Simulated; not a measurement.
**BaS: response to strain**

BaS is deformed so: zz strain of +3 %. What stress and forces result, by LAPW, PAW and all-electron datasets made for the crystal?

Program: an electronic-structure code. Level of theory: DFT PBE, scalar-relativistic. These are calculated values, not measurements.

## 1. The structure to begin with

It takes space group Fm-3m (No. 225, cubic). Conventional cell: a = 6.388 Å, b = 6.388 Å, c = 6.388 Å, α = 90.00°, β = 90.00°, γ = 90.00°. Ba (site symmetry m-3m) is surrounded by 6 S at 3.19 Å. S (site symmetry m-3m) has 6 Ba at 3.19 Å as nearest neighbours.

As a file:

```cif
data_structure
_symmetry_space_group_name_H-M 'Fm-3m'
_symmetry_Int_Tables_number 225
_cell_length_a 6.3875
_cell_length_b 6.3875
_cell_length_c 6.3875
_cell_angle_alpha 90.000
_cell_angle_beta 90.000
_cell_angle_gamma 90.000
_cell_volume 260.61
loop_
_atom_site_label
_atom_site_type_symbol
_atom_site_symmetry_multiplicity
_atom_site_Wyckoff_symbol
_atom_site_fract_x
_atom_site_fract_y
_atom_site_fract_z
_atom_site_occupancy
Ba1 Ba 4 a 0.00000 0.00000 0.00000 1
S1 S 4 b 0.50000 0.00000 0.00000 1
```

The file gives the conventional cell by its symmetry; the runs use the cell typed in the input.

Atoms are numbered in the order of the input: Ba1, S2.

## 2. After the deformation

Space group Fm-3m before, I4/mmm after.

## 3. Full-potential LAPW

The input, input.yaml:

```yaml
crystal:
  lattice:
    - [0.0, 3.19375, 3.2895625]
    - [3.19375, 0.0, 3.2895625]
    - [3.19375, 3.19375, 0.0]
  atoms:
    - { symbol: Ba, position: [0.0, 0.0, 0.0] }
    - { symbol: S, position: [0.5, 0.5, 0.5] }
kpoints:
  mp_grid: { grid: [8, 8, 8] }
  band_path:
    path:
      - [0.0, 0.0, 0.0]
      - [0.0, 0.5, 0.5]
      - [0.25, 0.75, 0.5]
      - [0.0, 0.5, 0.0]
      - [0.0, 0.0, 0.0]
      - [0.5, 0.5, 0.0]
      - [0.3678244886, 0.6321755114, 0.0]
      - [-0.3678244886, 0.3678244886, 0.0]
      - [0.0, 0.0, 0.0]
    npoints: 5
scf:
  occupations: { method: fermi_dirac, width: 0.02 }
hamiltonian:
  xc: pbe
  pseudopotentials: { kind: all_electron, lapw: { basis_error: 0.00025 } }
output:
  forces: true
  stress: true
  eigenvalues: true
```

On the command line:

```console
$ dft run input.yaml --threads 1 --pin off --max-ram 3072MiB --backend cpu --events-out ev --progress --plain --runs-dir out
```

Standard output (excerpt; [...] marks lines left out):

```text
LAPW: plane waves up to 6.471 Å⁻¹, error target 2.5e-4 eV per atom; small_component_spin mean_spin; S in spheres of 1.518 Å, 14 of its electrons in bands, Dirac shells []; Ba in spheres of 1.676 Å, 28 of its electrons in bands, Dirac shells []
[...]
Pseudopotentials: kind: all_electron
Pseudopotential: Ba, LAPW, valence charge 28, Koelling and Harmon's equation, gaussian nucleus
Pseudopotential: S, LAPW, valence charge 14, Koelling and Harmon's equation, gaussian nucleus
Functional definition: PBE
[...]
Crystal: 2 atoms, lattice volume = 67.107 Å³
Basis set: ecut = 159.53778964823306 eV, 315 PW (Γ), exchange–correlation at level 2
Bands: 26, of which v1, the nominal top of the filled ones, is band 21 counted from 1 (20 counted from 0)
Symmetry: 16 space group operations
Space group: I4/mmm (ITA 139), of the structure as read, at distance tolerance 4.1e-5 Å
k-points: 59 of 512
[...]
SCF iter   1: F=—  HF=-232239.663464 eV  |F-HF|=—  |Δ(HF+E_count)|=         —  Δρ=2.76e-2  dr2=1.25e0  ethr=2.99e-3  ⟨swp⟩=2.0  Hψ=9854  notcnv=0
[...]
the basis was enlarged: its passes take 536.6 KiB over the memory plan, 1 of 1 planned eigensolver slots
[...]
SCF iter   7: F=-232239.211712 eV  HF=-232239.211712 eV  |F-HF|=5.22e-8  |Δ(HF+E_count)|=   1.95e-6  Δρ=3.68e-6  dr2=9.26e-9  ethr=1.30e-9  ⟨swp⟩=3.0  Hψ=5386  notcnv=0
[...]
NSCF: frozen V_eff on 41 k-points
SCF converged after 7 iterations
Free energy (F): -232239.211712 eV
[...]
E sigma→0 (E₀):  -232239.211712 eV
Fermi energy:    8.632581 eV
[...]
--- Forces (eV/Å), atoms counted from 1 ---
  atom   1  Ba     0.00000000    -0.00000000     0.00000000
  atom   2  S     -0.00000000     0.00000000    -0.00000000
[...]
--- Stress (GPa, compression-positive) ---
        0.300314       0.000000       0.000000
        0.000000       0.300314       0.000000
        0.000000       0.000000      -1.605341
  P = ⅓ Tr σ = -0.3349 GPa (-3.349 kbar)
--- Band table (eV; the first three rows and the last of 59) ---
  k-point 0: bands = ["-228.4334", "-195.5895", "-165.5566", "-165.5507", "-165.5507", "-140.3673", "-140.3595", "-140.3595", "-74.3371", "-74.3371", "-74.3326", "-74.3313", "-74.3245", "-18.5419", "-3.6072", "-3.6052", "-3.6052", "-2.7541", "7.4490", "7.5239", "7.5239", "11.0041", [...]
[...]
```

It took 20 s on 1 thread of Arm Neoverse V1, shared host; peak memory 0.36 GiB.

In short: pressure -0.33 GPa; gap 2.22 eV, indirect from Γ to X.

## 4. Frozen-core PAW

The input, input.yaml:

```yaml
crystal:
  lattice:
    - [0.0, 3.19375, 3.2895625]
    - [3.19375, 0.0, 3.2895625]
    - [3.19375, 3.19375, 0.0]
  atoms:
    - { symbol: Ba, position: [0.0, 0.0, 0.0] }
    - { symbol: S, position: [0.5, 0.5, 0.5] }
kpoints:
  mp_grid: { grid: [8, 8, 8] }
scf:
  occupations: { method: fermi_dirac, width: 0.02 }
hamiltonian:
  xc: pbe
  pseudopotentials: { kind: paw }
output:
  forces: true
  stress: true
  eigenvalues: true
  efg: { contact_densities: true }
```

On the command line:

```console
$ dft run input.yaml --threads 1 --pin off --max-ram 3072MiB --backend cpu --events-out ev --progress --plain --runs-dir out
```

Standard output (excerpt; [...] marks lines left out):

```text
Ba: output.efg is read without spin–orbit coupling, which moves field gradients at and beside such atoms by some per cent and up to a factor of two; PAW files take it under magnetization.noncollinear and magnetization.spin_orbit
[...]
Pseudopotentials: kind: paw
Pseudopotential: Ba, paw, valence charge 10, recommended cutoff 420 eV (normal)
Pseudopotential: S, paw, valence charge 6, recommended cutoff 420 eV (normal)
[... 1 set-up line as earlier in the session ...]
[...]
Crystal: 2 atoms, lattice volume = 67.107 Å³
Basis set: ecut = 420 eV, 1299 PW (Γ), exchange–correlation on 64×64×64 points (8 copies of the dense FFT grid, shifted against one another)
Bands: 12, of which v1, the nominal top of the filled ones, is band 8 counted from 1 (7 counted from 0)
[... 2 set-up lines as earlier in the session ...]
k-points: 59 of 512
[...]
Fermi energy:    6.651655 eV
[...]
--- Forces (eV/Å), atoms counted from 1 ---
  atom   1  Ba     0.00000000     0.00000000     0.00000000
  atom   2  S      0.00000000     0.00000000     0.00000000
[...]
--- Stress (GPa, compression-positive) ---
        0.300673       0.000000       0.000000
        0.000000       0.300673       0.000000
        0.000000       0.000000      -1.605156
  P = ⅓ Tr σ = -0.3346 GPa (-3.346 kbar)
--- PAW observables at the nuclei: V_zz in 10²¹ V/m², potentials from the cell's mean, atoms counted from 1 ---
  atom   1  Ba V_zz =    +3.450565   η = 0.0000   by run symmetry: allowed
            electrostatic potential = -9621.367124 V   contact ρ = 2065462.949457 e/Å³
  atom   2  S  V_zz =    +0.967368   η = 0.0000   by run symmetry: allowed
            electrostatic potential = -1634.786331 V   contact ρ = 19765.677713 e/Å³
--- Band table (eV; the first three rows and the last of 59) ---
  k-point 0: bands = ["-20.5213", "-5.5874", "-5.5851", "-5.5851", "-4.7350", "5.4681", "5.5431", "5.5431", "9.0236", "9.3398", "9.5414", "9.5414"]
[...]
```

It took 5.5 s on 1 thread of Arm Neoverse V1, shared host; peak memory 0.4 GiB.

This run gives: pressure -0.33 GPa; gap on the k mesh 2.22 eV; Vzz Ba1 3.45 (η = 0.00), S2 0.97 (η = 0.00) (10²¹ V/m²).

## 5. Datasets made for this crystal

Changes to input.yaml since step 4:

```diff
@@ -14,3 +14,3 @@
   xc: pbe
-  pseudopotentials: { kind: paw }
+  pseudopotentials: { kind: all_electron, datasets: crystal }
 output:
```

On the command line:

```console
$ dft run input.yaml --threads 1 --pin off --max-ram 3072MiB --backend cpu --events-out ev --progress --plain --runs-dir out
```

Standard output (excerpt; [...] marks lines left out):

```text
[...]
Ba: output.efg is read without spin–orbit coupling, which moves field gradients at and beside such atoms by some per cent and up to a factor of two; PAW files take it under magnetization.noncollinear and magnetization.spin_orbit
[...]
[... 1 set-up line as earlier in the session ...]
Pseudopotential: Ba, paw, valence charge 10, recommended cutoff 260 eV (normal), Koelling and Harmon's equation, gaussian nucleus
Pseudopotential: S, paw, valence charge 6, recommended cutoff 260 eV (normal), Koelling and Harmon's equation, gaussian nucleus
[... 1 set-up line as earlier in the session ...]
[...]
Crystal: 2 atoms, lattice volume = 67.107 Å³
Basis set: ecut = 260 eV, 625 PW (Γ), exchange–correlation on 50×50×48 points (8 copies of the dense FFT grid, shifted against one another)
Bands: 12, of which v1, the nominal top of the filled ones, is band 8 counted from 1 (7 counted from 0)
[... 1 set-up line as earlier in the session ...]
[...]
--- Forces (eV/Å), atoms counted from 1 ---
  atom   1  Ba     0.00000000    -0.00000000     0.00000000
  atom   2  S      0.00000000     0.00000000     0.00000000
[...]
--- Stress (GPa, compression-positive) ---
        0.300381       0.000000       0.000000
        0.000000       0.300381       0.000000
        0.000000      -0.000000      -1.605128
  P = ⅓ Tr σ = -0.3348 GPa (-3.348 kbar)
--- PAW observables at the nuclei: V_zz in 10²¹ V/m², potentials from the cell's mean, atoms counted from 1 ---
  atom   1  Ba V_zz =    +3.458873   η = 0.0000   by run symmetry: allowed
            electrostatic potential = -9621.330520 V   contact ρ = 2065102.477798 e/Å³
  atom   2  S  V_zz =    +0.968978   η = 0.0000   by run symmetry: allowed
            electrostatic potential = -1634.662366 V   contact ρ = 19783.770871 e/Å³
--- Band table (eV; the first three rows and the last of 59) ---
  k-point 0: bands = ["-18.5420", "-3.6073", "-3.6053", "-3.6053", "-2.7541", "7.4490", "7.5239", "7.5239", "11.0044", "11.3209"]
[...]
```

It took 9.8 s on 1 thread of Arm Neoverse V1, shared host; peak memory 0.48 GiB.

Read from it: pressure -0.33 GPa; gap on the k mesh 2.22 eV; Vzz Ba1 3.46 (η = 0.00), S2 0.97 (η = 0.00) (10²¹ V/m²).

## 6. Side by side

Stress (GPa, compression positive):

```
          method    xx    yy     zz    yz    xz    xy
            LAPW  0.30  0.30  -1.61  0.00  0.00  0.00
             PAW  0.30  0.30  -1.61  0.00  0.00  0.00
crystal datasets  0.30  0.30  -1.61  0.00  0.00  0.00
```

| method | pressure (GPa) | gap on the k mesh (eV) | Vzz Ba1 (10²¹ V/m²) | Vzz S2 (10²¹ V/m²) | SCF cycles, all passes |
| --- | --- | --- | --- | --- | --- |
| LAPW | -0.33 | 2.22 | – | – | 7 |
| PAW | -0.33 | 2.22 | 3.45 | 0.97 | 6 |
| crystal datasets | -0.33 | 2.22 | 3.46 | 0.97 | 8 |

## 7. Summary of results

| quantity | value |
| --- | --- |
| pressure | LAPW -0.33, PAW -0.33, crystal datasets -0.33 GPa |
| largest shear or deviatoric stress (LAPW) | 1.27 GPa |

The largest part of the stress beyond the pressure is 1.27 GPa in size, in the zz component; the atoms are carried along and not relaxed. No run of the undeformed cell stands beside it, so the pressure holds what the given cell had before the change. PAW: stress within 0.01 GPa of LAPW. Crystal datasets: stress within 0.01 GPa of LAPW. Spin-orbit coupling is left out, though the cell holds Ba; in elements this heavy it can shift bands and gaps by tenths of an eV.

These are semilocal Kohn-Sham gaps, which aren't the measured quantity. Such gaps usually fall short of the measured ones.
